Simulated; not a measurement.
# C: stress in a strained cell

Aim: deform C (zz strain of -1 %) and compute stress, forces and field gradients with LAPW, PAW and all-electron datasets made for the crystal.

Method: DFT LDA, scalar-relativistic.

2 further runs of the same task are left out: 2 set aside as unsound or not needed.

## (1) The starting structure

Symmetry: Fd-3m, No. 227, cubic system. Conventional cell: a = 3.567 Å, b = 3.567 Å, c = 3.567 Å, α = 90.00°, β = 90.00°, γ = 90.00°. Around C (site symmetry -43m) lie 4 C at 1.54 Å.

Structure file:

```cif
data_structure
_symmetry_space_group_name_H-M 'P 1'
_symmetry_Int_Tables_number 1
_cell_length_a 2.5221
_cell_length_b 2.5221
_cell_length_c 2.5221
_cell_angle_alpha 60.000
_cell_angle_beta 60.000
_cell_angle_gamma 60.000
_cell_volume 11.34
loop_
_atom_site_label
_atom_site_type_symbol
_atom_site_fract_x
_atom_site_fract_y
_atom_site_fract_z
_atom_site_occupancy
C1 C 0.50000 0.50000 0.50000 1
C2 C 0.75000 0.75000 0.75000 1
```

Atoms are numbered in the order of the input: C1, C2.

## (2) The deformed structure

Space group Fd-3m before, I4_1/amd after.

## (3) All-electron LAPW

input.yaml

```yaml
crystal:
  lattice:
    - [0.0, 1.7834, 1.765566]
    - [1.7834, 0.0, 1.765566]
    - [1.7834, 1.7834, 0.0]
  atoms:
    - { symbol: C, position: [0.5, 0.5, 0.5] }
    - { symbol: C, position: [0.75, 0.75, 0.75] }
kpoints:
  mp_grid: { grid: [16, 16, 16] }
  band_path:
    path:
      - [0.0, 0.0, 0.0]
      - [0.0, 0.5, 0.5]
      - [0.25, 0.75, 0.5]
      - [0.0, 0.5, 0.0]
      - [0.0, 0.0, 0.0]
      - [0.5, 0.5, 0.0]
      - [0.3775380063, 0.6224619937, 0.0]
      - [-0.3775380063, 0.3775380063, 0.0]
      - [0.0, 0.0, 0.0]
    npoints: 5
scf:
  occupations: { method: fermi_dirac, width: 0.03 }
hamiltonian:
  xc: lda
  pseudopotentials: { kind: all_electron, lapw: { basis_error: 0.00025 } }
output:
  forces: true
  stress: true
  eigenvalues: true
```

Started as:

```console
$ dft run input.yaml --threads 1 --pin off --max-ram 3072MiB --backend cpu --events-out ev --progress --plain --runs-dir out
```

Output (excerpt; [...] marks lines left out):

```text
LAPW: plane waves up to 11.887 Å⁻¹, error target 2.5e-4 eV per atom; small_component_spin mean_spin; C in spheres of 0.770 Å, 6 of its electrons in bands, Dirac shells []
[...]
Pseudopotentials: kind: all_electron
Pseudopotential: C, LAPW, valence charge 6, Koelling and Harmon's equation, gaussian nucleus
Functional definition: SPW92
[...]
Crystal: 2 atoms, lattice volume = 11.231 Å³
Basis set: ecut = 538.3654096276324 eV, 331 PW (Γ), exchange–correlation at level 2
Bands: 10, of which v1, the nominal top of the filled ones, is band 6 counted from 1 (5 counted from 0)
Symmetry: 16 space group operations
Space group: I41/amd (ITA 141), of the structure as read, at distance tolerance 2.2e-5 Å
k-points: 349 of 4096
[...]
SCF iter   1: F=—  HF=-2058.691155 eV  |F-HF|=—  |Δ(HF+E_count)|=         —  Δρ=1.41e-1  dr2=1.60e0  ethr=1.33e-2  ⟨swp⟩=2.0  Hψ=25800  notcnv=0
[...]
SCF iter   5: F=-2057.905288 eV  HF=-2057.905288 eV  |F-HF|=6.86e-10  |Δ(HF+E_count)|=   2.71e-7  Δρ=1.70e-5  dr2=1.10e-8  ethr=2.46e-8  ⟨swp⟩=2.1  Hψ=7721  notcnv=0
[...]
NSCF: frozen V_eff on 41 k-points
SCF converged after 5 iterations
Free energy (F): -2057.905288 eV
[...]
E sigma→0 (E₀):  -2057.905288 eV
Fermi energy:    15.581973 eV
[...]
--- Forces (eV/Å), atoms counted from 1 ---
  atom   1  C      0.00000000    -0.00000000     0.00000000
  atom   2  C      0.00000000     0.00000000     0.00000000
[...]
--- Stress (GPa, compression-positive) ---
      -11.815056       0.000000       0.000000
        0.000000     -11.815056       0.000000
        0.000000       0.000000      -2.492767
  P = ⅓ Tr σ = -8.7076 GPa (-87.076 kbar)
--- Band table (eV; the first three rows and the last of 349) ---
  k-point 0: bands = ["-249.3200", "-249.3068", "-7.8909", "13.5083", "13.5083", "13.6589", "19.0520", "19.1750", "19.1750", "27.3254"]
[...]
```

Run time: 28 s. Hardware: 1 thread of Arm Neoverse V1, shared host; peak memory 0.51 GiB.

This run gives: pressure -8.71 GPa; gap 3.87 eV.

## (4) PAW on the default files

input.yaml

```yaml
crystal:
  lattice:
    - [0.0, 1.7834, 1.765566]
    - [1.7834, 0.0, 1.765566]
    - [1.7834, 1.7834, 0.0]
  atoms:
    - { symbol: C, position: [0.5, 0.5, 0.5] }
    - { symbol: C, position: [0.75, 0.75, 0.75] }
kpoints:
  mp_grid: { grid: [16, 16, 16] }
scf:
  occupations: { method: fermi_dirac, width: 0.03 }
hamiltonian:
  xc: lda
  pseudopotentials: { kind: paw }
output:
  forces: true
  stress: true
  eigenvalues: true
  efg: { contact_densities: true }
```

Started as:

```console
$ dft run input.yaml --threads 1 --pin off --max-ram 3072MiB --backend cpu --events-out ev --progress --plain --runs-dir out
```

Output (excerpt; [...] marks lines left out):

```text
[...]
Pseudopotentials: kind: paw
Pseudopotential: C, paw, valence charge 4, recommended cutoff 420 eV (normal)
[... 1 set-up line as earlier in the session ...]
[...]
Crystal: 2 atoms, lattice volume = 11.231 Å³
Basis set: ecut = 420 eV, 229 PW (Γ)
Bands: 8, of which v1, the nominal top of the filled ones, is band 4 counted from 1 (3 counted from 0)
[... 2 set-up lines as earlier in the session ...]
k-points: 349 of 4096
[...]
SCF iter   1: F=—  HF=-485.977540 eV  |F-HF|=—  |Δ(HF+E_count)|=         —  Δρ=7.25e-3  dr2=2.09e-3  ethr=1.77e-3  ⟨swp⟩=4.8  Hψ=18076  notcnv=0
[...]
SCF iter   6: F=-485.976930 eV  HF=-485.976930 eV  |F-HF|=2.44e-12  |Δ(HF+E_count)|=   1.46e-9  Δρ=7.94e-7  dr2=1.57e-11  ethr=3.99e-11  ⟨swp⟩=1.3  Hψ=8437  notcnv=0
[...]
SCF converged after 6 iterations
Free energy (F): -485.976930 eV
[...]
E sigma→0 (E₀):  -485.976930 eV
Fermi energy:    15.265715 eV
[...]
--- Forces (eV/Å), atoms counted from 1 ---
  atom   1  C     -0.00000000    -0.00000000     0.00000000
  atom   2  C     -0.00000000    -0.00000000     0.00000000
[...]
--- Stress (GPa, compression-positive) ---
      -11.937874       0.000000       0.000000
        0.000000     -11.937874       0.000000
        0.000000       0.000000      -2.618877
  P = ⅓ Tr σ = -8.8315 GPa (-88.315 kbar)
--- PAW observables at the nuclei: V_zz in 10²¹ V/m², potentials from the cell's mean, atoms counted from 1 ---
  atom   1  C  V_zz =    -0.048864   η = 0.0000   by run symmetry: allowed
            electrostatic potential = -419.434292 V   contact ρ = 849.713438 e/Å³
  atom   2  C  V_zz =    -0.048864   η = 0.0000   by run symmetry: allowed
            electrostatic potential = -419.434292 V   contact ρ = 849.713438 e/Å³
--- Band table (eV; the first three rows and the last of 349) ---
  k-point 0: bands = ["-8.2186", "13.1919", "13.1919", "13.3423", "18.7288", "18.8518", "18.8518", "26.9663"]
[...]
```

Run time: 3 s. Hardware: 1 thread of Arm Neoverse V1, shared host; peak memory 0.31 GiB.

Read from it: pressure -8.83 GPa; gap on the k mesh 3.87 eV; Vzz C1 -0.05 (η = 0.00) (10²¹ V/m²).

## (5) Datasets made for this crystal

Edit input.yaml of step 4 so:

```diff
@@ -14,3 +14,3 @@
   xc: lda
-  pseudopotentials: { kind: paw }
+  pseudopotentials: { kind: all_electron, datasets: crystal }
 output:
```

Started as:

```console
$ dft run input.yaml --threads 1 --pin off --max-ram 3072MiB --backend cpu --events-out ev --progress --plain --runs-dir out
```

Output (excerpt; [...] marks lines left out):

```text
[...]
[... 1 set-up line as earlier in the session ...]
Pseudopotential: C, paw, valence charge 4, recommended cutoff 540 eV (normal), Koelling and Harmon's equation, gaussian nucleus
[... 1 set-up line as earlier in the session ...]
[...]
Crystal: 2 atoms, lattice volume = 11.231 Å³
Basis set: ecut = 540 eV, 331 PW (Γ)
Bands: 8, of which v1, the nominal top of the filled ones, is band 4 counted from 1 (3 counted from 0)
[... 2 set-up lines as earlier in the session ...]
k-points: 349 of 4096
[...]
SCF iter   1: F=—  HF=-2058.438579 eV  |F-HF|=—  |Δ(HF+E_count)|=         —  Δρ=1.53e-1  dr2=1.78e0  ethr=2.18e-2  ⟨swp⟩=2.0  Hψ=16871  notcnv=0
[...]
SCF iter   6: F=-2057.905482 eV  HF=-2057.905482 eV  |F-HF|=1.05e-8  |Δ(HF+E_count)|=   4.41e-6  Δρ=2.58e-5  dr2=5.15e-9  ethr=2.80e-9  ⟨swp⟩=3.0  Hψ=5632  notcnv=0
[...]
SCF converged after 6 iterations
[...]
  The terms above E_closure are by the made datasets' own strengths, without shells solved beside the bands.
--- Forces (eV/Å), atoms counted from 1 ---
  atom   1  C     -0.00000000     0.00000000     0.00000000
  atom   2  C      0.00000000     0.00000000     0.00000000
[...]
--- Stress (GPa, compression-positive) ---
      -11.814937       0.000000       0.000000
        0.000000     -11.814937      -0.000000
        0.000000       0.000000      -2.492452
  P = ⅓ Tr σ = -8.7074 GPa (-87.074 kbar)
--- PAW observables at the nuclei: V_zz in 10²¹ V/m², potentials from the cell's mean, atoms counted from 1 ---
  atom   1  C  V_zz =    -0.043551   η = 0.0000   by run symmetry: allowed
            electrostatic potential = -417.371953 V   contact ρ = 849.867556 e/Å³
  atom   2  C  V_zz =    -0.043551   η = 0.0000   by run symmetry: allowed
            electrostatic potential = -417.371953 V   contact ρ = 849.867556 e/Å³
--- Band table (eV; the first three rows and the last of 349) ---
  k-point 0: bands = ["-7.8909", "13.5082", "13.5082", "13.6588", "19.0519", "19.1749"]
[...]
```

It took 14 s on 1 thread of Arm Neoverse V1, shared host; peak memory 0.42 GiB.

Read from it: pressure -8.71 GPa; gap on the k mesh 3.87 eV; Vzz C1 -0.04 (η = 0.00) (10²¹ V/m²).

## (6) Stress and forces compared

Stress (GPa, compression positive):

| method | xx | yy | zz | yz | xz | xy |
| --- | --- | --- | --- | --- | --- | --- |
| LAPW, undeformed (earlier run) | -13.00 | -13.00 | -13.00 | 0.00 | 0.00 | 0.00 |
| LAPW | -11.82 | -11.82 | -2.49 | 0.00 | 0.00 | 0.00 |
| PAW | -11.94 | -11.94 | -2.62 | 0.00 | 0.00 | 0.00 |
| crystal datasets | -11.81 | -11.81 | -2.49 | 0.00 | 0.00 | 0.00 |

| method | pressure (GPa) | gap on the k mesh (eV) | Vzz C1 (10²¹ V/m²) | SCF cycles, all passes |
| --- | --- | --- | --- | --- |
| LAPW | -8.71 | 3.87 | – | 5 |
| PAW | -8.83 | 3.87 | -0.05 | 6 |
| crystal datasets | -8.71 | 3.87 | -0.04 | 6 |

## (7) Outcome

| quantity | value |
| --- | --- |
| pressure | LAPW -8.71, PAW -8.83, crystal datasets -8.71 GPa |
| largest shear or deviatoric stress (LAPW) | 6.21 GPa |

**Reading.** Against the undeformed cell the largest change of stress is +10.51 GPa, in the zz component, with the atoms carried along and not relaxed. PAW: stress within 0.13 GPa of LAPW. Crystal datasets: stress within 0.01 GPa of LAPW.
